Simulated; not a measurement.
# Y2Ge3F: what a guessed cell relaxes into, part 3 of 3

Aim: relax a trial structure of Y2Ge3F and see where it ends.

DFT PBE, scalar-relativistic, plane waves, PAW. The steps go on from the part before.

### 4 Full relaxation

The end of the coarse run is made exact in the group found at a tolerance of 0.06 Å and reduced to its primitive cell.

input.yaml

```yaml
crystal:
  lattice:
    - [3.7325650217, 0.0, 0.0]
    - [0.0, 3.7325650217, 0.0]
    - [0.0, 0.0, 9.1761095823]
  atoms:
    - { symbol: "Y", position: [0.0, 0.5, 0.7558346858] }
    - { symbol: "Y", position: [0.5, 0.0, 0.2441653142] }
    - { symbol: Ge, position: [0.5, 0.5, 0.0] }
    - { symbol: Ge, position: [0.0, 0.5, 0.4417925443] }
    - { symbol: Ge, position: [0.5, 0.0, 0.5582074557] }
    - { symbol: F, position: [0.0, 0.0, 0.0] }
basis:
  ecutwfc: 420
kpoints:
  mp_grid: { grid: [10, 10, 4] }
hamiltonian:
  xc: pbe
scf:
  occupations: { method: gaussian, width: 0.1 }
output:
  forces: true
  stress: true
  eigenvalues: true
  write_density: true
  write_potential: true
  elf: true
  volumetric_format: npy
relax:
  adjacent_minimum: "off"
  f_tol: 0.01
  max_steps: 80
  cell: { stress_tol: 0.05 }
```

Launch:

```console
> dft run input.yaml --threads 1 --pin off --max-ram 2560MiB --backend cpu --events-out ev --progress --plain --runs-dir out
```

What it wrote:

```text
Warning: RAYON_NUM_THREADS=1 ignored (pool sized by the plan → 1); use --threads N
Engine: dft, x86_64-unknown-linux-gnu
Pseudopotentials: kind: paw
Pseudopotential: Y, paw, valence charge 11, recommended cutoff 420 eV (normal), Y.paw
Pseudopotential: Ge, paw, valence charge 14, recommended cutoff 420 eV (normal), Ge.paw
Pseudopotential: F, paw, valence charge 7, recommended cutoff 420 eV (normal), F.paw
Functional definition: PBE
  parameter kappa = 0.804
  parameter beta = 0.06672455060314922
  exchange = pbe_x(kappa = kappa, mu = beta*pi^2/3)
  correlation = pbe_c(beta = beta)
Crystal: 6 atoms, lattice volume = 127.842 Å³
Basis set: ecut = 420 eV, 2503 PW (Γ), exchange–correlation on 50×50×128 points (8 copies of the dense FFT grid, shifted against one another)
Bands: 43, of which v1, the nominal top of the filled ones, is band 36 counted from 1 (35 counted from 0)
Symmetry: 8 space group operations
Space group: P-4m2 (ITA 115), of the structure as read, at distance tolerance 5.0e-5 Å
k-points: 63 of 400 (time reversal used)
Non-local potential: Y, projectors of the file, l = 0: 3, l = 1: 2, l = 2: 2, l = 3: 1
Non-local potential: Ge, projectors of the file, l = 0: 2, l = 1: 2, l = 2: 3, l = 3: 1
Non-local potential: F, projectors of the file, l = 0: 2, l = 1: 2, l = 2: 1
PAW form: soft (Blöchl's): semilocal exchange-correlation on the pseudo side does not see the compensation charge
PAW one-centre angular grid: Y, 590 points (default); XC on 64 Gauss nodes
PAW one-centre angular grid: Ge, 590 points (default); XC on 64 Gauss nodes
PAW one-centre angular grid: F, 110 points (default); XC on 64 Gauss nodes
Initial density: superposition of atomic densities (neutral atoms: chi_scale 0, normalization atom), corrected by the library's trained network
Initial wavefunctions: pseudopotential atomic-orbital guess
Functional: x = pbe(κ = 0.804, μ = 0.2195149727645171), c = pbe(β = 0.06672455060314922)
SCF iter   1: F=—  HF=-21392.080917 eV  |F-HF|=—  |Δ(HF+E_count)|=         —  Δρ=5.34e-3  dr2=1.43e-1  ethr=1.77e-3  ⟨swp⟩=6.1  Hψ=10686  notcnv=0
preconditioner: auto → Kerker (q_TF=auto, 2.474 Å⁻¹)  [metal: Δε(μ)=0.020 eV  Ē_g=19.071 eV  σ=0.100 eV  W_gap=0.11  n_scr=30 (ndim 8)  ℏωp=26.9 eV  f_vac=0.000  D(μ)=4.18/eV (n_scr^D=30)]
SCF iter   2: F=—  HF=-21392.070676 eV  |F-HF|=—  |Δ(HF+E_count)|=   1.02e-2  Δρ=3.00e-3  dr2=6.81e-2  ethr=2.01e-4  ⟨swp⟩=1.0  Hψ=3213  notcnv=0
SCF iter   3: F=—  HF=-21392.063672 eV  |F-HF|=—  |Δ(HF+E_count)|=   7.00e-3  Δρ=8.72e-4  dr2=3.89e-3  ethr=9.60e-5  ⟨swp⟩=2.0  Hψ=2773  notcnv=0
SCF iter   4: F=—  HF=-21392.063176 eV  |F-HF|=—  |Δ(HF+E_count)|=   4.96e-4  Δρ=4.01e-4  dr2=4.69e-4  ethr=5.47e-6  ⟨swp⟩=2.0  Hψ=4704  notcnv=0
SCF iter   5: F=—  HF=-21392.063089 eV  |F-HF|=—  |Δ(HF+E_count)|=   8.71e-5  Δρ=2.14e-4  dr2=1.55e-4  ethr=6.60e-7  ⟨swp⟩=2.0  Hψ=4561  notcnv=0
SCF iter   6: F=—  HF=-21392.063059 eV  |F-HF|=—  |Δ(HF+E_count)|=   3.00e-5  Δρ=7.74e-5  dr2=9.17e-6  ethr=2.19e-7  ⟨swp⟩=2.0  Hψ=4683  notcnv=0
SCF iter   7: F=—  HF=-21392.063235 eV  |F-HF|=—  |Δ(HF+E_count)|=   1.76e-4  Δρ=1.76e-5  dr2=5.78e-7  ethr=1.29e-8  ⟨swp⟩=2.0  Hψ=4743  notcnv=0
SCF iter   8: F=-21392.063235 eV  HF=-21392.063235 eV  |F-HF|=2.56e-8  |Δ(HF+E_count)|=   1.33e-8  Δρ=5.24e-6  dr2=4.68e-8  ethr=1.41e-10  ⟨swp⟩=12.3  Hψ=18558  notcnv=0
SCF 1 converged in 8 iterations: F = -21392.063235 eV  dr2 = 4.68e-8
relax step   1: F+E_penalty+E_count = -21392.06323539 eV  Δ(F+E_penalty+E_count) = +0.000e0 eV  max|allowed force component| = 8.748e-2 eV/Å  Δτ_max = 0.0000 Å  P = +0.001 GPa  Ω = 127.842 Å³  (8 SCF iters, dr2 threshold 1.00e-7 eV, accepted)
Crystal: 6 atoms, lattice volume = 127.446 Å³
Initial density: handed on by an earlier stage of this run
Initial wavefunctions: those handed on with the density
iter 1 solved again at ethr=8.22e-6 eV; its pass at ethr=3.10e-3 eV (dr2=5.83e-3 eV) is discarded
SCF iter   1: F=—  HF=-21392.064721 eV  |F-HF|=—  |Δ(HF+E_count)|=         —  Δρ=1.30e-3  dr2=5.87e-3  ethr=8.22e-6  ⟨swp⟩=1.7  Hψ=10130  notcnv=0
preconditioner: auto → Kerker (q_TF=auto, 2.475 Å⁻¹)  [metal: Δε(μ)=0.021 eV  Ē_g=19.061 eV  σ=0.100 eV  W_gap=0.12  n_scr=30 (ndim 8)  ℏωp=26.9 eV  f_vac=0.000  D(μ)=4.15/eV (n_scr^D=30)]
SCF iter   2: F=—  HF=-21392.064132 eV  |F-HF|=—  |Δ(HF+E_count)|=   5.89e-4  Δρ=7.63e-4  dr2=2.48e-3  ethr=8.22e-6  ⟨swp⟩=1.0  Hψ=2709  notcnv=0
SCF iter   3: F=—  HF=-21392.063708 eV  |F-HF|=—  |Δ(HF+E_count)|=   4.25e-4  Δρ=1.57e-4  dr2=5.23e-5  ethr=3.49e-6  ⟨swp⟩=2.0  Hψ=3016  notcnv=0
SCF iter   4: F=—  HF=-21392.063891 eV  |F-HF|=—  |Δ(HF+E_count)|=   1.84e-4  Δρ=6.48e-5  dr2=6.10e-6  ethr=7.37e-8  ⟨swp⟩=2.0  Hψ=4513  notcnv=0
SCF iter   5: F=—  HF=-21392.063890 eV  |F-HF|=—  |Δ(HF+E_count)|=   1.57e-6  Δρ=2.83e-5  dr2=1.70e-6  ethr=8.59e-9  ⟨swp⟩=2.0  Hψ=4409  notcnv=0
SCF iter   6: F=-21392.063889 eV  HF=-21392.063889 eV  |F-HF|=1.80e-7  |Δ(HF+E_count)|=   2.93e-7  Δρ=1.04e-5  dr2=3.32e-7  ethr=6.74e-10  ⟨swp⟩=9.4  Hψ=18529  notcnv=0
SCF 2 converged in 6 iterations: F = -21392.063889 eV  dr2 = 3.32e-7
relax step   2: F+E_penalty+E_count = -21392.06388914 eV  Δ(F+E_penalty+E_count) = -6.538e-4 eV  max|allowed force component| = 6.101e-2 eV/Å  Δτ_max = 0.0198 Å  P = +0.041 GPa  Ω = 127.446 Å³  energy of the carried Pulay correction = +2.839e-4 eV  (6 SCF iters, dr2 threshold 4.78e-7 eV, accepted)
Crystal: 6 atoms, lattice volume = 127.656 Å³
iter 1 solved again at ethr=2.88e-6 eV; its pass at ethr=3.10e-3 eV (dr2=2.05e-3 eV) is discarded
SCF iter   1: F=—  HF=-21392.064691 eV  |F-HF|=—  |Δ(HF+E_count)|=         —  Δρ=6.22e-4  dr2=2.09e-3  ethr=2.88e-6  ⟨swp⟩=1.2  Hψ=9756  notcnv=0
preconditioner: auto → Kerker (q_TF=auto, 2.474 Å⁻¹)  [metal: Δε(μ)=0.008 eV  Ē_g=19.077 eV  σ=0.100 eV  W_gap=0.04  n_scr=30 (ndim 8)  ℏωp=26.9 eV  f_vac=0.000  D(μ)=4.01/eV (n_scr^D=30)]
SCF iter   2: F=—  HF=-21392.064522 eV  |F-HF|=—  |Δ(HF+E_count)|=   1.70e-4  Δρ=3.70e-4  dr2=9.13e-4  ethr=2.88e-6  ⟨swp⟩=1.0  Hψ=2709  notcnv=0
SCF iter   3: F=—  HF=-21392.064397 eV  |F-HF|=—  |Δ(HF+E_count)|=   1.24e-4  Δρ=8.22e-5  dr2=1.59e-5  ethr=1.29e-6  ⟨swp⟩=2.0  Hψ=2979  notcnv=0
SCF iter   4: F=—  HF=-21392.064581 eV  |F-HF|=—  |Δ(HF+E_count)|=   1.84e-4  Δρ=3.39e-5  dr2=1.33e-6  ethr=2.24e-8  ⟨swp⟩=2.0  Hψ=4830  notcnv=0
SCF iter   5: F=—  HF=-21392.064581 eV  |F-HF|=—  |Δ(HF+E_count)|=   2.88e-7  Δρ=1.37e-5  dr2=3.84e-7  ethr=1.87e-9  ⟨swp⟩=2.0  Hψ=4587  notcnv=0
SCF iter   6: F=-21392.064581 eV  HF=-21392.064581 eV  |F-HF|=1.51e-8  |Δ(HF+E_count)|=   4.42e-8  Δρ=4.77e-6  dr2=4.75e-8  ethr=3.28e-10  ⟨swp⟩=8.3  Hψ=15618  notcnv=0
SCF 3 converged in 6 iterations: F = -21392.064581 eV  dr2 = 4.75e-8
relax step   3: F+E_penalty+E_count = -21392.06458114 eV  Δ(F+E_penalty+E_count) = -6.920e-4 eV  max|allowed force component| = 3.281e-3 eV/Å  Δτ_max = 0.0079 Å  P = -0.001 GPa  Ω = 127.656 Å³  energy of the carried Pulay correction = +1.335e-4 eV  (6 SCF iters, dr2 threshold 2.33e-7 eV, accepted)
Initial wavefunctions: pseudopotential atomic-orbital guess (no wavefunctions were taken with the density)
iter 1 solved again at ethr=5.40e-9 eV; its pass at ethr=3.10e-3 eV (dr2=3.83e-6 eV) is discarded
SCF iter   1: F=—  HF=-21392.064286 eV  |F-HF|=—  |Δ(HF+E_count)|=         —  Δρ=7.91e-6  dr2=5.35e-8  ethr=5.40e-9  ⟨swp⟩=3.8  Hψ=18955  notcnv=0
preconditioner: auto → Kerker (q_TF=auto, 2.474 Å⁻¹)  [metal: Δε(μ)=0.010 eV  Ē_g=19.073 eV  σ=0.100 eV  W_gap=0.05  n_scr=30 (ndim 8)  ℏωp=26.9 eV  f_vac=0.000  D(μ)=4.04/eV (n_scr^D=30)]
SCF iter   2: F=—  HF=-21392.064472 eV  |F-HF|=—  |Δ(HF+E_count)|=   1.87e-4  Δρ=4.22e-6  dr2=2.78e-8  ethr=7.54e-11  ⟨swp⟩=2.0  Hψ=4827  notcnv=0
SCF iter   3: F=—  HF=-21392.064472 eV  |F-HF|=—  |Δ(HF+E_count)|=   1.75e-9  Δρ=1.79e-6  dr2=5.94e-9  ethr=3.91e-11  ⟨swp⟩=2.6  Hψ=4542  notcnv=0
SCF iter   4: F=—  HF=-21392.064472 eV  |F-HF|=—  |Δ(HF+E_count)|=  8.51e-10  Δρ=9.34e-7  dr2=1.10e-9  ethr=8.37e-12  ⟨swp⟩=2.0  Hψ=4809  notcnv=0
SCF iter   5: F=—  HF=-21392.064472 eV  |F-HF|=—  |Δ(HF+E_count)|=  7.28e-11  Δρ=3.70e-7  dr2=1.85e-10  ethr=1.55e-12  ⟨swp⟩=2.0  Hψ=4663  notcnv=0
SCF iter   6: F=-21392.064472 eV  HF=-21392.064472 eV  |F-HF|=7.28e-12  |Δ(HF+E_count)|=  7.28e-12  Δρ=6.92e-8  dr2=1.38e-11  ethr=1.00e-12  ⟨swp⟩=5.3  Hψ=10830  notcnv=0
SCF 4 converged in 6 iterations: F = -21392.064472 eV  dr2 = 1.38e-11
relax step   4: F+E_penalty+E_count = -21392.06447216 eV  Δ(F+E_penalty+E_count) = +1.090e-4 eV  max|allowed force component| = 3.277e-3 eV/Å  Δτ_max = 0.0000 Å  P = -0.003 GPa  Ω = 127.656 Å³  stress off target by 1.24e-2 GPa  SCF on the basis re-selected at this cell (its energy is not comparable with the rows above)  (6 SCF iters)
basis re-selected at this cell: Δ(F+E_penalty+E_count) = +1.090e-4 eV, ΔP = -0.002 GPa vs the last step (what re-selecting the basis moved, of the pressure what is left beyond the Pulay correction that the steps carried, after the strain that the cell walked since its last selection, with what the two solves' SCF thresholds leave and, on support functions, any second-order correction that the steps lacked; it is no measure of the basis error at this ecutwfc). This SCF's stress stands 1.24e-2 GPa from its target on what of the cell is left free (relax.cell.stress_tol is 5.00e-2 GPa) and its largest allowed force component is 3.28e-3 eV/Å (relax.f_tol is 1.00e-2 eV/Å): within both
SCF converged after 6 iterations
Free energy (F): -21392.064472 eV
Harris-Foulkes:  -21392.064472 eV  (|F-HF|=7.28e-12)
Internal energy: -21392.044261 eV  (E = F + TS)
E sigma→0 (E₀):  -21392.054366 eV
Entropy (-TS):   -0.020212 eV (-3.369 meV/atom)
Fermi energy:    10.135750 eV
--- Per-component energies (eV) ---
  E_band       = -610.113537
  E_kinetic    = 1148.651108
  E_local      = -8854.064070  (includes V_loc(G=0)·N_el)
  E_nonlocal   = 1421.476913
  E_hartree    = 3733.584650
  E_xc         = -653.894134
  E_vxc        = -695.008929  (∫ρ·V_xc dr)
  E_paw        = -11903.359454  (= ΣΔE_a)
  E_vpaw       = -1098.340654  (= ΣTr[D̂ρ^β])
  E_aug_tail   = 0.002872  (compensation charges beyond the density's cutoff)
  E_ewald      = -6284.442145
  E_smearing   = -0.020212  (= −TS)
  E_closure    = -0.000000  (closes the sum)
  Σ components = -21392.064472   (vs F -21392.064472, Δ=0.00e0)
--- Forces (eV/Å), atoms counted from 1 ---
  atom   1  Y      0.00000000     0.00000000    -0.00327703
  atom   2  Y     -0.00000000     0.00000000     0.00327703
  atom   3  Ge    -0.00000000    -0.00000000     0.00000000
  atom   4  Ge     0.00000000    -0.00000000     0.00201421
  atom   5  Ge     0.00000000    -0.00000000    -0.00201421
  atom   6  F     -0.00000000    -0.00000000    -0.00000000
  max |Σ_I F_I| component: 3.21e-17 eV/Å
--- Stress (GPa, compression-positive) ---
       -0.011348       0.000000      -0.000000
        0.000000      -0.011348      -0.000000
       -0.000000      -0.000000       0.012386
  P = ⅓ Tr σ = -0.0034 GPa (-0.034 kbar)
--- Band table (eV; the first three rows and the last of 63) ---
  k-point 0: bands = ["-32.8282", "-32.8275", "-14.5180", "-14.4938", "-14.3494", "-14.3494", "-14.3410", "-14.2126", "-14.1864", "-14.1069", "-14.0947", "-14.0947", "-14.0845", "-14.0732", "-14.0725", "-14.0725", "-14.0686", "-14.0127", "-12.8024", "-12.7861", "-12.7861", "-12.7516", "-12.7293", "-12.7293", "-0.8698", "1.8534", "3.4007", "4.2233", "4.2233", "4.4220", "7.7788", "8.0908", "9.0269", "9.0269", "9.5934", "10.1273", "10.7297", "11.7721", "11.7721", "12.4597", "12.8300", "12.8300", "13.7443"]
  k-point 1: bands = ["-32.8281", "-32.8276", "-14.5179", "-14.4938", "-14.3494", "-14.3494", "-14.3410", "-14.2126", "-14.1864", "-14.1074", "-14.0947", "-14.0947", "-14.0915", "-14.0732", "-14.0725", "-14.0725", "-14.0651", "-14.0075", "-12.8203", "-12.7858", "-12.7858", "-12.7348", "-12.7296", "-12.7296", "-0.8606", "1.7706", "3.6013", "4.2237", "4.2237", "4.3098", "7.3828", "8.6392", "9.0247", "9.0247", "9.5636", "10.2264", "10.7252", "11.6668", "11.6668", "11.9175", "13.1495", "13.1495", "13.7549"]
  k-point 2: bands = ["-32.8280", "-32.8278", "-14.5179", "-14.4938", "-14.3494", "-14.3494", "-14.3411", "-14.2126", "-14.1864", "-14.1083", "-14.0961", "-14.0947", "-14.0947", "-14.0732", "-14.0726", "-14.0726", "-14.0633", "-14.0027", "-12.8330", "-12.7854", "-12.7854", "-12.7300", "-12.7300", "-12.7232", "-0.8511", "1.6970", "3.9787", "4.0107", "4.2241", "4.2241", "7.1882", "9.0224", "9.0224", "9.1372", "9.3784", "10.3497", "10.8382", "11.3429", "11.5868", "11.5868", "13.6328", "13.6328", "13.7794"]
  k-point 62: bands = ["-32.8011", "-32.8011", "-14.5975", "-14.4971", "-14.3565", "-14.3565", "-14.2806", "-14.1582", "-14.1582", "-14.1286", "-14.1286", "-14.1057", "-14.0954", "-14.0844", "-14.0764", "-14.0656", "-14.0656", "-13.8794", "-12.9703", "-12.9317", "-12.9178", "-12.8951", "-12.7522", "-12.7522", "2.7237", "2.7781", "2.7781", "3.4250", "3.4250", "4.2757", "5.7125", "5.7954", "8.3410", "8.3410", "8.9641", "10.2234", "10.3687", "11.2899", "11.2899", "12.2715", "12.2715", "13.2911", "13.8897"]
--- Relaxed structure (3 steps of the walk, 3 accepted, 1 SCFs on fresh bases) ---
  F+E_penalty+E_count = -21392.06447216 eV   max|allowed force component| = 3.277e-3 eV/Å   (the final SCF, on the basis selected at the relaxed cell)
  cell:  # Å, volume = 127.6555 Å³
    - [3.729237031548109, -7.13499084445141e-35, 8.561989013341692e-34]
    - [-7.13499084445141e-35, 3.729237031548109, 0.0]
    - [2.104872894969401e-33, 0.0, 9.179090174955245]
  atoms:
    - { symbol: Y, position: [-3.0958816789909307e-34, 0.5, 0.7561426690692659] }
    - { symbol: Y, position: [0.5, -1.3363823550460978e-51, 0.2438573309307343] }
    - { symbol: Ge, position: [0.5, 0.5, 3.1507969334537904e-20] }
    - { symbol: Ge, position: [-2.579901399159113e-35, 0.5, 0.44050114853671357] }
    - { symbol: Ge, position: [0.5, -1.3363823550460978e-51, 0.5594988514632865] }
    - { symbol: F, position: [6.449753497897771e-35, -2.5771813072673413e-85, 3.1507969334537904e-20] }
```

Wall time 64 s (1 thread of Intel Xeon 6975P-C (Granite Rapids), shared host); peak memory 0.57 GiB.

Relaxation path:

| step | energy from step 1 (eV/cell) | largest force component (eV/Å) | pressure (GPa) | volume (Å³) |
| --- | --- | --- | --- | --- |
| 1 | 0.0000 | 0.0875 | 0.00 | 127.84 |
| 2 | -0.0007 | 0.0610 | 0.04 | 127.45 |
| 3 | -0.0013 | 0.0033 | 0.00 | 127.66 |
| 4 | -0.0012 | 0.0033 | 0.00 | 127.66 |

Step 1 is the start. Step 4 repeats the geometry before it on a plane-wave basis chosen anew for that cell, so its energy need not be comparable with the rows above.

|  | before | after | change |
| --- | --- | --- | --- |
| a (Å) | 3.733 | 3.729 | -0.1 % |
| b (Å) | 3.733 | 3.729 | -0.1 % |
| c (Å) | 9.176 | 9.179 | 0.0 % |
| volume (Å³/atom) | 21.31 | 21.28 | -0.1 % |
| shortest distance (Å) | 2.639 | 2.637 | -0.1 % |
| space group (0.01 Å) | P-4m2 | P-4m2 | same |

The run keeps the 8 symmetry operations of the start, so it could not have lowered the symmetry.

Density in a lattice plane of the grid's cell (edges 3.73 and 9.18 Å, at 0.000 of the third edge), which holds Y and Ge and F.

Values in e/Å³, 12 rows by 6 columns:
```
 0.90  0.27  0.06  0.05  0.06  0.27
 0.06  0.05  0.04  0.04  0.04  0.05
 0.08  0.08  0.08  0.09  0.08  0.08
 0.10  0.14  0.29  0.44  0.29  0.14
 0.07  0.22  1.79 28.54  1.79  0.22
 0.09  0.17  0.70  3.07  0.70  0.17
 0.07  0.11  0.20  0.30  0.20  0.11
 0.10  0.12  0.49  1.30  0.49  0.12
 0.08  0.19  2.43  3.35  2.43  0.19
 0.06  0.09  0.75  1.95  0.75  0.09
 0.90  0.29  0.10  0.11  0.10  0.29
14.00  1.89  0.12  0.03  0.12  1.89
```
Columns run along the first of these edges and rows up along the second, over one cell in 6 and 12 even steps from the bottom left corner. Atoms in the plane (fractional): Y at (0.50, 0.24), Ge at (0.50, 0.56), F at (0.00, 0.00).

ELF in the same plane.

Values, 12 rows by 6 columns:
```
0.74 0.43 0.06 0.10 0.06 0.43
0.07 0.06 0.09 0.12 0.09 0.06
0.25 0.31 0.45 0.49 0.45 0.31
0.35 0.56 0.63 0.53 0.63 0.56
0.16 0.41 0.28 0.01 0.28 0.41
0.09 0.31 0.39 0.19 0.39 0.31
0.16 0.23 0.45 0.53 0.45 0.23
0.35 0.12 0.36 0.72 0.36 0.12
0.25 0.18 0.85 0.44 0.85 0.18
0.07 0.05 0.61 0.83 0.61 0.05
0.74 0.45 0.06 0.08 0.06 0.45
0.45 0.78 0.12 0.13 0.12 0.78
```
Columns run along the first of these edges and rows up along the second, over one cell in 6 and 12 even steps from the bottom left corner. Atoms in the plane (fractional): Y at (0.50, 0.24), Ge at (0.50, 0.56), F at (0.00, 0.00).

Both are smooth fields of the valence electrons: close to the nuclei they are not physical.

Outside the cores ELF peaks at 0.83 beside Ge, off the lines to its neighbours, 1.4 Å from Ge; 0.81 in the shell around F, 0.6 Å from F; 0.63 on the Ge–Y line, 1.2 Å from Ge.

### 5 Variant: scf.algorithm direct_min

input.yaml

```yaml
crystal:
  lattice:
    - [3.7292370315, 0.0, 0.0]
    - [0.0, 3.7292370315, 0.0]
    - [0.0, 0.0, 9.179090175]
  atoms:
    - { symbol: "Y", position: [0.0, 0.5, 0.7561426691] }
    - { symbol: "Y", position: [0.5, 0.0, 0.2438573309] }
    - { symbol: Ge, position: [0.5, 0.5, 0.0] }
    - { symbol: Ge, position: [0.0, 0.5, 0.4405011485] }
    - { symbol: Ge, position: [0.5, 0.0, 0.5594988515] }
    - { symbol: F, position: [0.0, 0.0, 0.0] }
basis:
  ecutwfc: 420
kpoints:
  mp_grid: { grid: [10, 10, 4] }
hamiltonian:
  xc: pbe
scf:
  occupations: { method: gaussian, width: 0.1 }
  algorithm: direct_min
output:
  forces: true
  eigenvalues: true
  stress: true
```

Launch:

```console
> dft run input.yaml --threads 1 --pin off --max-ram 2560MiB --backend cpu --events-out ev --progress --plain --runs-dir out
```

What it wrote (excerpt; [...] marks lines left out):

```text
Warning: RAYON_NUM_THREADS=1 ignored (pool sized by the plan → 1); use --threads N
[...]
Pseudopotentials: kind: paw
Pseudopotential: Y, paw, valence charge 11, recommended cutoff 420 eV (normal), Y.paw
Pseudopotential: Ge, paw, valence charge 14, recommended cutoff 420 eV (normal), Ge.paw
Pseudopotential: F, paw, valence charge 7, recommended cutoff 420 eV (normal), F.paw
Functional definition: PBE
[...]
Crystal: 6 atoms, lattice volume = 127.656 Å³
[...]
  atom   3  Ge     0.00000000     0.00000000     0.00000000
  atom   4  Ge     0.00000000     0.00000000     0.00200579
  atom   5  Ge     0.00000000     0.00000000    -0.00200579
  atom   6  F      0.00000000     0.00000000     0.00000000
[...]
--- Stress (GPa, compression-positive) ---
       -0.011319       0.000000      -0.000000
        0.000000      -0.011319       0.000000
       -0.000000       0.000000       0.012545
  P = ⅓ Tr σ = -0.0034 GPa (-0.034 kbar)
--- Band table (eV; the first three rows and the last of 63) ---
[...]
```

Run time: 47 s. Hardware: 1 thread of Intel Xeon 6975P-C (Granite Rapids), shared host; peak memory 0.92 GiB.

| run | ending | energy change | pressure (GPa) | gap (eV) | force (eV/Å) | cycles | time |
| --- | --- | --- | --- | --- | --- | --- | --- |
| step 4 | converged | 0 | 0.0 | 0.00 | 0.00 | - | 64 s |
| variant | converged | 0.0 meV/atom | 0.0 | 0.00 | 0.00 | 7 | 47 s |

The changed solver doesn't alter the result here (within 0.5 meV/atom).

### 6 Outcome

The summary covers parts 1 to 3. Changes of volume or cell count from the first structure of part 1.

| quantity | value |
| --- | --- |
| symmetry at the end (tolerance 0.05 Å) | space group P-4m2 (No. 115) |
| conventional cell | a = 3.729 Å, b = 3.729 Å, c = 9.179 Å, α = 90.00°, β = 90.00°, γ = 90.00° |
| volume | 21.28 Å³/atom |
| energy over the elements (uncorrected; H, N, O, F and Cl as molecules) | -0.70 eV/atom |
| gap on the mesh | none (metal) |

In words: The space group P-4m2 (No. 115) is kept, and the volume per atom grows by 11.4 % from the first guess. It lies below the elements, which doesn't yet make it stable: competing phases were not computed in this session. No finished test with a distortion of lower symmetry is shown, so the end may be a saddle point. Spin polarisation is off in the runs that give these values; a magnetic solution could lie lower.
